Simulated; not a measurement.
**HfTeS: the effect of exact exchange**

The system is HfTeS.

```
CELL_PARAMETERS angstrom
3.81538 0.00000 0.00000
-1.90769 3.30422 0.00000
0.00000 0.00000 6.60612
ATOMIC_POSITIONS crystal
Hf 0.33333 0.66667 0.02986
Te 0.00000 0.00000 0.74743
S 0.66667 0.33333 0.22271
```

The cell comes from a database or a generator and needn't be the stable form of this composition.

Alike in all runs:

| Property | Result |
| --- | --- |
| Program | unnamed code |
| Task | single point |
| Functional | HSE06 form with a typed share of exact exchange |
| Potentials or basis | built-in PAW |
| Cutoff | 420 eV (not typed: the program's choice for these potentials) |
| k mesh | 4 × 4 × 2 |
| Occupations | fermi-dirac, width 0.05 eV |
| Spin | no spin polarisation |

```tsv
exact exchange	pressure (GPa)	largest force (eV/Å)
0.05	1.3	0.24
0.1	1.3	0.15
0.15	1.3	0.13
0.2	?	?
0.25	1.1	0.26
0.3	1.0	0.30
0.4	0.7	0.38
0.5	0.4	0.46
```

Question: What does the run with exact exchange 0.2 give?

Answer: Pressure 1.2 GPa; largest force 0.21 eV/Å.

Worked out: A parabola through the other rows of the pressure, of slope -1.49 GPa per unit of exact exchange there, gives 1.2 GPa, against the run's 1.2. The largest force follows no smooth curve through the other rows.

Caveats: all runs use coarse meshes; the PAW data sets come from PBE, with cores solved anew for the run's functional, which leaves a small shift of forces and pressure; the thresholds are loose for stress.

Run times: 8 timed runs behind this (inputs of 3 atoms) took 11 to 26 s of wall time each (median 18 s), on 2 threads of Intel Xeon 6975P-C (Granite Rapids). Launch command: `dft run input.yaml --threads 2 --pin off --max-ram 5632MiB --backend cpu --events-out ev --progress --plain --runs-dir out`. The hosts were shared, and the program was a development build.
